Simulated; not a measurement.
**CH7BSSi: one molecule under many settings**

How do the results and run time of CH7BSSi respond when the settings are drawn wide?

Program: an electronic-structure code, Gaussian basis. Level of theory: the settings change from run to run. These are calculated values, not measurements.

### 1 The relaxed structure

The geometry comes from an earlier relaxation with PBE0-D4 in a triple-zeta def2 set; it is a stationary point, not always the lowest conformer.

11 atoms, charge 0, spin multiplicity 1.

Atoms are counted from 1 here; the program's logs count them from 0.

Bond lengths: B1–C2 1.567 Å, B1–S4 2.049 Å, B1–H5 1.197 Å, B1–H6 1.198 Å, C2–Si3 1.868 Å, C2–S4 1.846 Å, C2–H7 1.088 Å, Si3–H8 1.488 Å, Si3–H9 1.486 Å, Si3–H10 1.486 Å, S4–H11 1.343 Å. Angles: C2–B1–S4 59.6°, C2–B1–H5 119.6°, C2–B1–H6 118.7°, S4–B1–H5 109.9°, S4–B1–H6 107.7°, H5–B1–H6 120.7°, B1–C2–Si3 120.6°, B1–C2–S4 73.3°, B1–C2–H7 119.1°, Si3–C2–S4 111.2°, Si3–C2–H7 114.4°, S4–C2–H7 109.4°, C2–Si3–H8 111.8°, C2–Si3–H9 108.7°, C2–Si3–H10 108.4°, H8–Si3–H9 109.1°, H8–Si3–H10 109.0°, H9–Si3–H10 109.8° and more.

### 2 RPBE/aug-cc-pVDZ

Set apart from the defaults: D4 dispersion.

in.yaml reads:

```yaml
crystal:
  periodic: [false, false, false]
  atoms:
    - {symbol: B, position_ang: [-1.107610, 0.949760, 0.193567]}
    - {symbol: C, position_ang: [-0.090267, -0.015470, -0.506096]}
    - {symbol: Si, position_ang: [1.612069, -0.288948, 0.213243]}
    - {symbol: S, position_ang: [-1.346069, -1.080828, 0.327035]}
    - {symbol: H, position_ang: [-2.003626, 1.425010, -0.441586]}
    - {symbol: H, position_ang: [-0.850255, 1.359418, 1.289178]}
    - {symbol: H, position_ang: [-0.152391, -0.158261, -1.582934]}
    - {symbol: H, position_ang: [2.227970, -1.547526, -0.287502]}
    - {symbol: H, position_ang: [1.498108, -0.359944, 1.692673]}
    - {symbol: H, position_ang: [2.474629, 0.857937, -0.171870]}
    - {symbol: H, position_ang: [-2.197258, -1.198149, -0.705308]}
basis:
  gaussian: {orbitals: aug-cc-pVDZ}
hamiltonian: {xc: {name: RPBE}, dispersion: d4}
```

Launch:

```sh
> dft run in.yaml --threads 2 --pin off --events-out ev --progress --plain --max-ram 4352MiB
```

The log of the run:

```text
Functional definition: RPBE
  name "RPBE"
  cite "Hammer, Hansen & Nørskov, Phys. Rev. B 59, 7413 (1999) doi:10.1103/PhysRevB.59.7413"
  cite "Perdew, Burke & Ernzerhof, Phys. Rev. Lett. 77, 3865 (1996) doi:10.1103/PhysRevLett.77.3865"
  parameter kappa = 0.804
  parameter beta = 0.06672455060314922
  exchange = rpbe_x(kappa = kappa, mu = beta*pi^2/3)
  correlation = pbe_c(beta = beta)
1554 factors; their error is unknown
mean field evaluation 1: about -20523.7027 eV, gradient 7.3e1 eV
mean field evaluation 2: about -20428.4680 eV, gradient 1.6e2 eV
mean field evaluation 4: about -20538.2269 eV, gradient 1.0e1 eV
mean field evaluation 8: about -20538.6001 eV, gradient 2.3e-1 eV
mean field evaluation 16: about -20538.5428 eV, gradient 2.8e-4 eV
mean field -20538.54284186 eV, -754.7775279138 hartree, gradient 5.6e-5 eV, S^2 0.000000; 0 other end points of the search recorded, 0 dependent functions left out
reference -20538.54295162 eV, -754.7775319475 hartree; 24, 24 occupied and 139, 139 virtual orbitals, 1554 factors
Total energy: -20539.46769681 eV, -754.8115157066 hartree
```

Run time: 4 s. Hardware: 2 threads of Arm Neoverse V1, shared host.

### 3 revPBE0/STO-3G

Set apart from the defaults: charge -1, multiplicity 2, atoms shaken by 0.08 Å.

in.yaml reads:

```yaml
crystal:
  periodic: [false, false, false]
  atoms:
    - {symbol: B, position_ang: [-1.091062, 0.927556, 0.137833]}
    - {symbol: C, position_ang: [-0.135183, 0.001187, -0.507496]}
    - {symbol: Si, position_ang: [1.669144, -0.335520, 0.251750]}
    - {symbol: S, position_ang: [-1.464312, -1.081761, 0.190896]}
    - {symbol: H, position_ang: [-2.063567, 1.402396, -0.356170]}
    - {symbol: H, position_ang: [-0.789926, 1.351289, 1.337358]}
    - {symbol: H, position_ang: [-0.175100, -0.249695, -1.558672]}
    - {symbol: H, position_ang: [2.182149, -1.571671, -0.263410]}
    - {symbol: H, position_ang: [1.461329, -0.339730, 1.643644]}
    - {symbol: H, position_ang: [2.517732, 0.815236, -0.323816]}
    - {symbol: H, position_ang: [-2.189647, -1.194645, -0.653703]}
basis:
  gaussian: {orbitals: STO-3G}
total_charge: -1
magnetization: {spin_polarized: true, initial_magnetization: 1}
hamiltonian: {xc: {name: revPBE0}}
output: {forces: true}
```

Same command.

The log of the run, shortened:

```text
Functional definition: revPBE0
  name "revPBE0"
  cite "Zhang & Yang, Phys. Rev. Lett. 80, 890 (1998) doi:10.1103/PhysRevLett.80.890"
  cite "Adamo & Barone, J. Chem. Phys. 110, 6158 (1999) doi:10.1063/1.478522"
  cite "Perdew, Burke & Ernzerhof, Phys. Rev. Lett. 77, 3865 (1996) doi:10.1103/PhysRevLett.77.3865"
[...]
428 factors; integrals over basis functions are off by at most 7.5e-5 eV
[...]
mean field -20295.19862053 eV, -745.8347927248 hartree, gradient 3.4e-5 eV, S^2 0.753649; 4 other end points of the search recorded, 0 dependent functions left out
[...]
reference -20295.19864015 eV, -745.8347934457 hartree; 25, 24 occupied and 10, 11 virtual orbitals, 428 factors
Total energy: -20295.19864015 eV, -745.8347934457 hartree
Atom 0 at    -1.091062     0.927556     0.137833 Å, force    -3.586963     0.378395     4.861627 eV/Å
Atom 1 at    -0.135183     0.001187    -0.507496 Å, force    12.307002     1.426008    -4.144439 eV/Å
Atom 2 at     1.669144    -0.335520     0.251750 Å, force    -3.433552     3.143400    -4.363390 eV/Å
Atom 3 at    -1.464312    -1.081761     0.190896 Å, force     1.458783    -2.618469    14.783326 eV/Å
Atom 4 at    -2.063567     1.402396    -0.356170 Å, force     0.777893     0.547154    -0.242206 eV/Å
Atom 5 at    -0.789926     1.351289     1.337358 Å, force    -0.913354    -0.785683    -2.624288 eV/Å
Atom 6 at    -0.175100    -0.249695    -1.558672 Å, force     0.367250     0.279555    -0.669460 eV/Å
Atom 7 at     2.182149    -1.571671    -0.263410 Å, force     0.560656    -0.378342     0.221540 eV/Å
Atom 8 at     1.461329    -0.339730     1.643644 Å, force     0.740783    -0.003714     1.213541 eV/Å
Atom 9 at     2.517732     0.815236    -0.323816 Å, force     0.701578    -1.114647     1.329305 eV/Å
Atom 10 at    -2.189647    -1.194645    -0.653703 Å, force    -8.980075    -0.873656   -10.365557 eV/Å
Dipole moment:     0.267198    -0.703535    -0.071000 e Å
```

Run time: 2.2 s. Hardware: 2 threads of Arm Neoverse V1, shared host.

Largest force 15.084 eV/Å, ⟨S²⟩ 0.754.

### 4 r2SCAN/x2c-TZVPPall

This run has charge -1, multiplicity 2, coordinates scaled by 0.96, D3(BJ) dispersion, relativity set to none.

in.yaml reads:

```yaml
crystal:
  periodic: [false, false, false]
  atoms:
    - {symbol: B, position_ang: [-1.063305, 0.911770, 0.185824]}
    - {symbol: C, position_ang: [-0.086656, -0.014852, -0.485853]}
    - {symbol: Si, position_ang: [1.547586, -0.277391, 0.204713]}
    - {symbol: S, position_ang: [-1.292226, -1.037594, 0.313954]}
    - {symbol: H, position_ang: [-1.923481, 1.368010, -0.423923]}
    - {symbol: H, position_ang: [-0.816245, 1.305041, 1.237611]}
    - {symbol: H, position_ang: [-0.146295, -0.151930, -1.519617]}
    - {symbol: H, position_ang: [2.138851, -1.485625, -0.276002]}
    - {symbol: H, position_ang: [1.438184, -0.345546, 1.624966]}
    - {symbol: H, position_ang: [2.375643, 0.823620, -0.164995]}
    - {symbol: H, position_ang: [-2.109368, -1.150223, -0.677096]}
basis:
  gaussian: {orbitals: x2c-TZVPPall}
total_charge: -1
magnetization: {spin_polarized: true, initial_magnetization: 1}
hamiltonian: {xc: {name: r2SCAN}, dispersion: d3bj, pseudopotentials: {relativity: none}}
```

Same command.

The log of the run, shortened:

```text
Warning: the engine holds no damping parameters fitted to this dispersion correction and functional, so the run takes those fitted to r2scan beside the three-body term, which d3bj leaves out (hamiltonian.dispersion, under Limitations)
Functional definition: r2SCAN
  name "r2SCAN"
  cite "Furness, Kaplan, Ning, Perdew & Sun, J. Phys. Chem. Lett. 11, 8208 (2020) doi:10.1021/acs.jpclett.0c02405"
  cite "Furness, Kaplan, Ning, Perdew & Sun, J. Phys. Chem. Lett. 11, 9248 (2020) doi:10.1021/acs.jpclett.0c03077"
  parent r2scan
[...]
1357 factors; their error is unknown
[...]
mean field -20529.73730151 eV, -754.4539302748 hartree, gradient 5.9e-5 eV, S^2 0.753629; 5 other end points of the search recorded, 0 dependent functions left out
reference -20529.73731987 eV, -754.4539309494 hartree; 25, 24 occupied and 219, 220 virtual orbitals, 1357 factors
WARN: the results are in doubt because the basis set is contracted for relativity, which is off
Total energy: -20529.81282295 eV, -754.4567056367 hartree
In doubt: the basis set is contracted for relativity, which is off
```

Wall time 30 s (2 threads of Arm Neoverse V1, shared host); peak memory 0.57 GiB.

⟨S²⟩ 0.754. The log holds a warning on this run.

### 5 BLYP/x2c-TZVPPall

Set apart from the defaults: unrestricted orbitals, finite nuclei, D4 dispersion, relativity set to scalar.

in.yaml reads:

```yaml
crystal:
  periodic: [false, false, false]
  atoms:
    - {symbol: B, position_ang: [-1.107610, 0.949760, 0.193567]}
    - {symbol: C, position_ang: [-0.090267, -0.015470, -0.506096]}
    - {symbol: Si, position_ang: [1.612069, -0.288948, 0.213243]}
    - {symbol: S, position_ang: [-1.346069, -1.080828, 0.327035]}
    - {symbol: H, position_ang: [-2.003626, 1.425010, -0.441586]}
    - {symbol: H, position_ang: [-0.850255, 1.359418, 1.289178]}
    - {symbol: H, position_ang: [-0.152391, -0.158261, -1.582934]}
    - {symbol: H, position_ang: [2.227970, -1.547526, -0.287502]}
    - {symbol: H, position_ang: [1.498108, -0.359944, 1.692673]}
    - {symbol: H, position_ang: [2.474629, 0.857937, -0.171870]}
    - {symbol: H, position_ang: [-2.197258, -1.198149, -0.705308]}
basis:
  gaussian: {orbitals: x2c-TZVPPall, nuclear_model: gaussian}
magnetization: {spin_polarized: true, initial_magnetization: 0}
hamiltonian: {xc: {name: BLYP}, dispersion: d4, pseudopotentials: {relativity: scalar}}
output: {forces: true}
```

Same command.

The log of the run, shortened:

```text
Functional definition: BLYP
  name "BLYP"
  cite "Becke, Phys. Rev. A 38, 3098 (1988) doi:10.1103/PhysRevA.38.3098"
  cite "Lee, Yang & Parr, Phys. Rev. B 37, 785 (1988) doi:10.1103/PhysRevB.37.785"
[...]
1357 factors; their error is unknown
[...]
mean field -20586.69008888 eV, -756.5469066067 hartree, gradient 3.1e-5 eV, S^2 0.000000; 0 other end points of the search recorded, 0 dependent functions left out
[...]
reference -20586.69047970 eV, -756.5469209689 hartree; 24, 24 occupied and 220, 220 virtual orbitals, 1357 factors
Total energy: -20587.26385079 eV, -756.5679919678 hartree
Relativity: scalar
Atom 0 at    -1.107610     0.949760     0.193567 Å, force    -0.088550     0.438301     0.039741 eV/Å
Atom 1 at    -0.090267    -0.015470    -0.506096 Å, force     0.285762     0.274373    -0.240271 eV/Å
Atom 2 at     1.612069    -0.288948     0.213243 Å, force     0.242693    -0.026562     0.048860 eV/Å
Atom 3 at    -1.346069    -1.080828     0.327035 Å, force    -0.330678    -0.668905     0.459408 eV/Å
Atom 4 at    -2.003626     1.425010    -0.441586 Å, force     0.013542     0.023158     0.019872 eV/Å
Atom 5 at    -0.850255     1.359418     1.289178 Å, force    -0.014478     0.016791    -0.021192 eV/Å
Atom 6 at    -0.152391    -0.158261    -1.582934 Å, force     0.010782    -0.005773    -0.136211 eV/Å
Atom 7 at     2.227970    -1.547526    -0.287502 Å, force     0.022575    -0.028757    -0.005110 eV/Å
Atom 8 at     1.498108    -0.359944     1.692673 Å, force     0.007291    -0.002829     0.021640 eV/Å
Atom 9 at     2.474629     0.857937    -0.171870 Å, force     0.024679     0.026877    -0.000887 eV/Å
Atom 10 at    -2.197258    -1.198149    -0.705308 Å, force    -0.173618    -0.046674    -0.185849 eV/Å
Dipole moment:    -0.060764    -0.341394    -0.274798 e Å
```

Run time: 8.5 s. Hardware: 2 threads of Arm Neoverse V1, shared host.

Largest force 0.876 eV/Å, dipole 2.13 D, ⟨S²⟩ 0.000.

### 6 wB97M-V/STO-3G

This run has the search for lower states set to off.

in.yaml, as its differences from that of step 5:

```diff
@@ -15,5 +15,5 @@
 basis:
-  gaussian: {orbitals: x2c-TZVPPall, nuclear_model: gaussian}
-magnetization: {spin_polarized: true, initial_magnetization: 0}
-hamiltonian: {xc: {name: BLYP}, dispersion: d4, pseudopotentials: {relativity: scalar}}
+  gaussian: {orbitals: STO-3G}
+hamiltonian: {xc: {name: wB97M-V}}
+scf: {lower_state_search: off}
 output: {forces: true}
```

The command is unchanged.

The log of the run, shortened:

```text
Functional definition: wB97M-V
  name "wB97M-V"
  cite "Mardirossian & Head-Gordon, J. Chem. Phys. 144, 214110 (2016) doi:10.1063/1.4952647"
  cite "Becke, J. Chem. Phys. 107, 8554 (1997) doi:10.1063/1.475007"
  cite "Vydrov & Van Voorhis, J. Chem. Phys. 133, 244103 (2010) doi:10.1063/1.3521275"
  # Of w^i u^j: cxij and so on, Table III.
[...]
  gx(w, u) = 1 - cx + cx01*u + cx10*w
  gss(w, u) = css00 + css04*u^4 + css10*w + css20*w^2 + css43*w^4*u^3
  gos(w, u) = cos00 + cos10*w + (cos20 + cos21*u)*w^2 + (cos60 + cos61*u)*w^6
[...]
      + integral(e_c_pw_mod_opposite_spin*gos(b97_w_opposite, b97_u_opposite)) + vv10(b, c)
[...]
427 factors; integrals over basis functions are off by at most 5.0e-5 eV
191 factors; integrals over basis functions are off by at most 3.3e-6 eV
[...]
Atom 2 at     1.612069    -0.288948     0.213243 Å, force     1.085309     0.068396     0.389434 eV/Å
Atom 3 at    -1.346069    -1.080828     0.327035 Å, force    -0.281223     0.105084     0.642384 eV/Å
Atom 4 at    -2.003626     1.425010    -0.441586 Å, force     0.701451    -0.357973     0.541929 eV/Å
Atom 5 at    -0.850255     1.359418     1.289178 Å, force    -0.215014    -0.217463    -0.930694 eV/Å
Atom 6 at    -0.152391    -0.158261    -1.582934 Å, force    -0.002769     0.021554    -0.277948 eV/Å
Atom 7 at     2.227970    -1.547526    -0.287502 Å, force    -0.527098     0.984556     0.380105 eV/Å
Atom 8 at     1.498108    -0.359944     1.692673 Å, force     0.107603     0.039731    -1.177640 eV/Å
Atom 9 at     2.474629     0.857937    -0.171870 Å, force    -0.640892    -0.934212     0.318225 eV/Å
Atom 10 at    -2.197258    -1.198149    -0.705308 Å, force    -0.210438     0.008175    -0.408846 eV/Å
Dipole moment:    -0.019077    -0.515081    -0.234627 e Å
Checks for a lower state left out: stability, starts, cluster_reference, orbital_swaps, neighbouring_geometries, increment
```

Run time: 3.7 s. Hardware: 2 threads of Arm Neoverse V1, shared host.

Largest force 1.183 eV/Å, dipole 2.72 D.

### 7 BLYP/ANO-RCC-VTZP

Options: charge -1, multiplicity 2, D3(BJ) with three-body dispersion, the search for lower states set to full.

in.yaml, as its differences from that of step 6:

```diff
@@ -15,5 +15,6 @@
 basis:
-  gaussian: {orbitals: STO-3G}
-hamiltonian: {xc: {name: wB97M-V}}
-scf: {lower_state_search: off}
-output: {forces: true}
+  gaussian: {orbitals: ANO-RCC-VTZP}
+total_charge: -1
+magnetization: {spin_polarized: true, initial_magnetization: 1}
+hamiltonian: {xc: {name: BLYP}, dispersion: d3bjatm}
+scf: {lower_state_search: full}
```

Same command.

The log of the run, shortened:

```text
Functional definition: BLYP
  name "BLYP"
  cite "Becke, Phys. Rev. A 38, 3098 (1988) doi:10.1103/PhysRevA.38.3098"
  cite "Lee, Yang & Parr, Phys. Rev. B 37, 785 (1988) doi:10.1103/PhysRevB.37.785"
[...]
1573 factors; their error is unknown
[...]
mean field -20586.47573907 eV, -756.5390293965 hartree, gradient 5.3e-6 eV, S^2 0.750319; 12 other end points of the search recorded, 0 dependent functions left out
reference -20586.47609266 eV, -756.5390423906 hartree; 25, 24 occupied and 201, 202 virtual orbitals, 1573 factors
Total energy: -20587.06492050 eV, -756.5606814145 hartree
Relativity: scalar
```

It took 59 s on 2 threads of Arm Neoverse V1, shared host; peak memory 1 GiB.

⟨S²⟩ 0.750.

### 8 revPBE/def2-TZVPP

Set apart from the defaults: multiplicity 3, a point charge of 1.00 e beside it.

in.yaml, as its differences from that of step 7:

```diff
@@ -15,6 +15,4 @@
 basis:
-  gaussian: {orbitals: ANO-RCC-VTZP}
-total_charge: -1
-magnetization: {spin_polarized: true, initial_magnetization: 1}
-hamiltonian: {xc: {name: BLYP}, dispersion: d3bjatm}
-scf: {lower_state_search: full}
+  gaussian: {orbitals: def2-TZVPP, point_charges: [{charge: 1.00, position_ang: [5.078, 0.544, 0.224]}]}
+magnetization: {spin_polarized: true, initial_magnetization: 2}
+hamiltonian: {xc: {name: revPBE}}
```

Launched as before.

The log of the run, shortened:

```text
Functional definition: revPBE
  name "revPBE"
  cite "Zhang & Yang, Phys. Rev. Lett. 80, 890 (1998) doi:10.1103/PhysRevLett.80.890"
  cite "Perdew, Burke & Ernzerhof, Phys. Rev. Lett. 77, 3865 (1996) doi:10.1103/PhysRevLett.77.3865"
[...]
1334 factors; their error is unknown
[...]
mean field -20532.67016893 eV, -754.5617111644 hartree, gradient 1.1e-5 eV, S^2 2.005175; 8 other end points of the search recorded, 0 dependent functions left out
reference -20532.67023218 eV, -754.5617134888 hartree; 25, 23 occupied and 219, 221 virtual orbitals, 1334 factors
Total energy: -20532.67023218 eV, -754.5617134888 hartree
```

It took 23 s on 2 threads of Arm Neoverse V1, shared host; peak memory 0.55 GiB.

⟨S²⟩ 2.005.

### 9 B2PLYP/cc-pVDZ

in.yaml, as its differences from that of step 8:

```diff
@@ -15,4 +15,4 @@
 basis:
-  gaussian: {orbitals: def2-TZVPP, point_charges: [{charge: 1.00, position_ang: [5.078, 0.544, 0.224]}]}
-magnetization: {spin_polarized: true, initial_magnetization: 2}
-hamiltonian: {xc: {name: revPBE}}
+  gaussian: {orbitals: cc-pVDZ}
+hamiltonian: {xc: {name: B2PLYP}}
+output: {forces: true}
```

Launched as before.

The log of the run, shortened:

```text
Functional definition: B2PLYP
  name "B2PLYP"
  cite "Grimme, J. Chem. Phys. 124, 034108 (2006) doi:10.1063/1.2148954"
  cite "Becke, Phys. Rev. A 38, 3098 (1988) doi:10.1103/PhysRevA.38.3098"
  cite "Lee, Yang & Parr, Phys. Rev. B 37, 785 (1988) doi:10.1103/PhysRevB.37.785"
[...]
941 factors; integrals over basis functions are off by at most 1.1e-3 eV
[...]
mean field -20525.71082528 eV, -754.3059600027 hartree, gradient 3.1e-6 eV, S^2 0.000000; 0 other end points of the search recorded, 0 dependent functions left out
12 core orbitals not correlated: weight in the atoms' cores, before any rotation towards them, 1.000 or more for the frozen orbitals, at most 0.000 for the correlated occupied ones
reference -20525.71100400 eV, -754.3059665705 hartree; 12, 12 occupied and 75, 75 virtual orbitals, 941 factors
second order -16.14221605 eV of doubles, -0.00000000 eV of singles
[...]
Atom 1 at    -0.090267    -0.015470    -0.506096 Å, force     0.163548     0.337267    -0.148794 eV/Å
Atom 2 at     1.612069    -0.288948     0.213243 Å, force     0.341267    -0.024947     0.104525 eV/Å
Atom 3 at    -1.346069    -1.080828     0.327035 Å, force    -0.338350    -0.729703     0.484022 eV/Å
Atom 4 at    -2.003626     1.425010    -0.441586 Å, force    -0.138841     0.082458    -0.097592 eV/Å
Atom 5 at    -0.850255     1.359418     1.289178 Å, force     0.038934     0.076797     0.154102 eV/Å
Atom 6 at    -0.152391    -0.158261    -1.582934 Å, force    -0.024280    -0.032095    -0.296683 eV/Å
Atom 7 at     2.227970    -1.547526    -0.287502 Å, force     0.045369    -0.093302    -0.033161 eV/Å
Atom 8 at     1.498108    -0.359944     1.692673 Å, force     0.003106    -0.007936     0.095985 eV/Å
Atom 9 at     2.474629     0.857937    -0.171870 Å, force     0.069926     0.078477    -0.024766 eV/Å
Atom 10 at    -2.197258    -1.198149    -0.705308 Å, force    -0.186243    -0.042076    -0.214585 eV/Å
Dipole moment:    -0.072966    -0.353095    -0.297148 e Å
```

Run time: 7.5 s. Hardware: 2 threads of Arm Neoverse V1, shared host.

Largest force 0.939 eV/Å, dipole 2.24 D.

### 10 The runs in one table

```tsv
level	charge	multiplicity	geometry	functions	energy (eV)	time
RPBE/aug-cc-pVDZ	0	1	relaxed	163	-20539.468	4 s
revPBE0/STO-3G	-1	2	shaken	35	-20295.199	2.2 s
r2SCAN/x2c-TZVPPall	-1	2	scaled	244	-20529.813	30 s
BLYP/x2c-TZVPPall	0	1	relaxed	244	-20587.264	8.5 s
wB97M-V/STO-3G	0	1	relaxed	35	-20308.964	3.7 s
BLYP/ANO-RCC-VTZP	-1	2	relaxed	226	-20587.065	59 s
revPBE/def2-TZVPP	0	3	relaxed, point charge	244	-20532.670	23 s
B2PLYP/cc-pVDZ	0	1	relaxed	99	-20530.069	7.5 s
```

### 11 Outcome

```
                                         quantity                    value
                                             runs                        8
                                         quickest    revPBE0/STO-3G, 2.2 s
                                          slowest  BLYP/ANO-RCC-VTZP, 59 s
spread of total energies, same state and geometry                 278.3 eV
                  dipole, same state and geometry           2.13 to 2.72 D
```

What this shows: Run time spans a factor of 27, from revPBE0/STO-3G to BLYP/ANO-RCC-VTZP. The jobs differ in tasks and options as well as level. The totals spread over 278 eV; they can't be compared across methods or bases. Some of these runs are scalar-relativistic and others not, which shifts the totals of all-electron atoms past neon by eV; core potentials, where a basis has them, take the core out of the total altogether. At the PBE0-D4/def2-TZVP geometry and in the same state, runs without warnings or point charges leave forces up to 1.18 eV/Å (wB97M-V/STO-3G). At that geometry and state the dipole changes by 28 % between the lowest and highest value.
